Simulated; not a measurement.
**Zr(OH)Cl3 (Cl₃HOZr): single points with varied inputs**

How do the results and run time of Zr(OH)Cl3 (Cl₃HOZr) respond when the settings are drawn wide?

Method: the settings change from run to run; program: unnamed code, Gaussian basis.

## 1. The relaxed structure

The structure was relaxed beforehand with PBE-D4/def2-SVP. Zr takes a core potential in def2 sets; no spin-orbit term is included.

6 atoms, charge 0, spin multiplicity 1.

Atoms are counted from 1 here; the program's logs count them from 0.

Bond lengths: Zr1–O2 1.893 Å, Zr1–Cl4 2.353 Å, Zr1–Cl5 2.353 Å, Zr1–Cl6 2.353 Å, O2–H3 0.968 Å. Angles: O2–Zr1–Cl4 109.0°, O2–Zr1–Cl5 109.0°, O2–Zr1–Cl6 109.0°, Cl4–Zr1–Cl5 109.9°, Cl4–Zr1–Cl6 109.9°, Cl5–Zr1–Cl6 109.9°, Zr1–O2–H3 179.9°.

## 2. wPBEh/def2-SVPD

This run has finite nuclei, the search for lower states set to off.

Contents of in.yaml:

```yaml
crystal:
  periodic: [false, false, false]
  atoms:
    - {symbol: Zr, position_ang: [-0.032727, -0.057310, -0.403321]}
    - {symbol: O, position_ang: [0.118106, 0.207198, 1.464918]}
    - {symbol: H, position_ang: [0.195957, 0.343606, 2.420279]}
    - {symbol: Cl, position_ang: [2.122954, -0.172446, -1.338449]}
    - {symbol: Cl, position_ang: [-1.216803, 1.746661, -1.340532]}
    - {symbol: Cl, position_ang: [-1.187477, -2.067699, -0.802885]}
basis:
  gaussian: {orbitals: def2-SVPD, nuclear_model: gaussian}
hamiltonian: {xc: {name: wPBEh}}
scf: {lower_state_search: off}
output: {forces: true}
```

On the command line:

```bash
$ dft run in.yaml --threads 4 --pin off --events-out ev --progress --plain --max-ram 3916MiB
```

Log, cut to the lines that bear on the results:

```text
Functional definition: wPBEh
  name "wPBEh"
  cite "Heyd, Scuseria & Ernzerhof, J. Chem. Phys. 118, 8207 (2003) doi:10.1063/1.1564060"
  cite "Krukau, Vydrov, Izmaylov & Scuseria, J. Chem. Phys. 125, 224106 (2006) doi:10.1063/1.2404663"
  cite "Heyd & Scuseria, J. Chem. Phys. 120, 7274 (2004) doi:10.1063/1.1668634"
  cite "Ernzerhof & Perdew, J. Chem. Phys. 109, 3313 (1998) doi:10.1063/1.476928"
  cite "Perdew, Burke & Ernzerhof, Phys. Rev. Lett. 77, 3865 (1996) doi:10.1103/PhysRevLett.77.3865"
  parent pbe
[...]
1354 factors; integrals over basis functions are off by at most 1.1e-3 eV
127 factors; integrals over basis functions are off by at most 1.7e-6 eV
[...]
mean field -40894.47235320 eV, -1502.8441397111 hartree, gradient 3.9e-6 eV, S^2 0.000000; 0 other end points of the search recorded, 0 dependent functions left out
[...]
reference -40894.47240791 eV, -1502.8441417218 hartree; 36, 36 occupied and 110, 110 virtual orbitals, 1354 factors
Total energy: -40894.47240791 eV, -1502.8441417218 hartree
Atom 0 at    -0.032727    -0.057310    -0.403321 Å, force     0.012361     0.021351     0.151265 eV/Å
Atom 1 at     0.118106     0.207198     1.464918 Å, force     0.035448     0.062083     0.430491 eV/Å
Atom 2 at     0.195957     0.343606     2.420279 Å, force    -0.052615    -0.092180    -0.643748 eV/Å
Atom 3 at     2.122954    -0.172446    -1.338449 Å, force    -0.059178     0.003130     0.025568 eV/Å
Atom 4 at    -1.216803     1.746661    -1.340532 Å, force     0.032387    -0.049588     0.025585 eV/Å
Atom 5 at    -1.187477    -2.067699    -0.802885 Å, force     0.031596     0.055203     0.010839 eV/Å
Dipole moment:     0.048830     0.085675     0.602276 e Å
Checks for a lower state left out: stability, starts, cluster_reference, orbital_swaps, neighbouring_geometries, increment
```

It took 2.6 s on 4 threads of Arm Neoverse V1, shared host.

Largest force 0.652 eV/Å, dipole 2.93 D.

## 3. wB97X-V/def2-mTZVPP

in.yaml, as its differences from that of step 2:

```diff
@@ -10,5 +10,4 @@
 basis:
-  gaussian: {orbitals: def2-SVPD, nuclear_model: gaussian}
-hamiltonian: {xc: {name: wPBEh}}
-scf: {lower_state_search: off}
+  gaussian: {orbitals: def2-mTZVPP}
+hamiltonian: {xc: {name: wB97X-V}}
 output: {forces: true}
```

The command is unchanged.

Log, cut to the lines that bear on the results:

```text
Functional definition: wB97X-V
  name "wB97X-V"
  cite "Mardirossian & Head-Gordon, Phys. Chem. Chem. Phys. 16, 9904 (2014) doi:10.1039/C3CP54374A"
  cite "Becke, J. Chem. Phys. 107, 8554 (1997) doi:10.1063/1.475007"
  cite "Vydrov & Van Voorhis, J. Chem. Phys. 133, 244103 (2010) doi:10.1063/1.3521275"
[...]
      + integral(e_c_pw_opposite_spin*poly(b97_u_opposite, cos0, cos1)) + vv10(b, c)
1378 factors; integrals over basis functions are off by at most 7.3e-4 eV
368 factors; integrals over basis functions are off by at most 1.3e-5 eV
[...]
mean field -40914.55026959 eV, -1503.5819895294 hartree, gradient 6.7e-5 eV, S^2 0.000000; 0 other end points of the search recorded, 0 dependent functions left out
[...]
reference -40914.55026676 eV, -1503.5819894252 hartree; 36, 36 occupied and 107, 107 virtual orbitals, 1378 factors
Total energy: -40914.55026676 eV, -1503.5819894252 hartree
Atom 0 at    -0.032727    -0.057310    -0.403321 Å, force     0.006480     0.010821     0.075155 eV/Å
Atom 1 at     0.118106     0.207198     1.464918 Å, force     0.043262     0.075902     0.533563 eV/Å
Atom 2 at     0.195957     0.343606     2.420279 Å, force    -0.051538    -0.090332    -0.634331 eV/Å
Atom 3 at     2.122954    -0.172446    -1.338449 Å, force    -0.034381     0.001324     0.011372 eV/Å
Atom 4 at    -1.216803     1.746661    -1.340532 Å, force     0.018312    -0.029055     0.011361 eV/Å
Atom 5 at    -1.187477    -2.067699    -0.802885 Å, force     0.017865     0.031341     0.002881 eV/Å
Dipole moment:     0.051251     0.089924     0.632285 e Å
```

It took 9.5 s on 4 threads of Arm Neoverse V1, shared host; peak memory 0.55 GiB.

Largest force 0.643 eV/Å, dipole 3.08 D.

## 4. HSE06/def2-SVP

in.yaml, as its differences from that of step 3:

```diff
@@ -10,4 +10,4 @@
 basis:
-  gaussian: {orbitals: def2-mTZVPP}
-hamiltonian: {xc: {name: wB97X-V}}
-output: {forces: true}
+  gaussian: {orbitals: def2-SVP}
+hamiltonian: {xc: {name: HSE06}}
+scf: {omitted_lower_state_checks: [starts]}
```

Launched as before.

Log, cut to the lines that bear on the results:

```text
Functional definition: HSE06
  name "HSE06"
  cite "Heyd, Scuseria & Ernzerhof, J. Chem. Phys. 118, 8207 (2003) doi:10.1063/1.1564060"
  cite "Krukau, Vydrov, Izmaylov & Scuseria, J. Chem. Phys. 125, 224106 (2006) doi:10.1063/1.2404663"
  cite "Heyd & Scuseria, J. Chem. Phys. 120, 7274 (2004) doi:10.1063/1.1668634"
  cite "Ernzerhof & Perdew, J. Chem. Phys. 109, 3313 (1998) doi:10.1063/1.476928"
  cite "Perdew, Burke & Ernzerhof, Phys. Rev. Lett. 77, 3865 (1996) doi:10.1103/PhysRevLett.77.3865"
  parent pbe
[...]
  # The whole range is PBE's own exchange, as in plane waves. The composition of these papers is wPBEh.
[...]
985 factors; integrals over basis functions are off by at most 1.0e-3 eV
84 factors; integrals over basis functions are off by at most 2.2e-6 eV
[...]
mean field -40891.39965639 eV, -1502.7312201860 hartree, gradient 4.8e-5 eV, S^2 0.000000; 0 other end points of the search recorded, 0 dependent functions left out
reference -40891.39974109 eV, -1502.7312232988 hartree; 36, 36 occupied and 68, 68 virtual orbitals, 985 factors
Total energy: -40891.39974109 eV, -1502.7312232988 hartree
Checks for a lower state left out: starts
```

Run time: 1.9 s. Hardware: 4 threads of Arm Neoverse V1, shared host.

## 5. All runs side by side

| level | charge | multiplicity | geometry | functions | energy (eV) | time |
| --- | --- | --- | --- | --- | --- | --- |
| wPBEh/def2-SVPD | 0 | 1 | relaxed | 146 | -40894.472 | 2.6 s |
| wB97X-V/def2-mTZVPP | 0 | 1 | relaxed | 143 | -40914.550 | 9.5 s |
| HSE06/def2-SVP | 0 | 1 | relaxed | 104 | -40891.400 | 1.9 s |

## 6. Outcome

| quantity | value |
| --- | --- |
| runs | 3 |
| quickest | HSE06/def2-SVP, 1.9 s |
| slowest | wB97X-V/def2-mTZVPP, 9.5 s |
| spread of total energies, same state and geometry | 23.2 eV |
| dipole, same state and geometry | 2.93 to 3.08 D |

**Reading.** wB97X-V/def2-mTZVPP took 5 times as long as HSE06/def2-SVP. The jobs differ in tasks and options as well as level. The totals spread over 23 eV; they can't be compared across methods or bases. At the PBE-D4/def2-SVP geometry and in the same state, the sound runs without point charges leave forces up to 0.65 eV/Å (wPBEh/def2-SVPD).
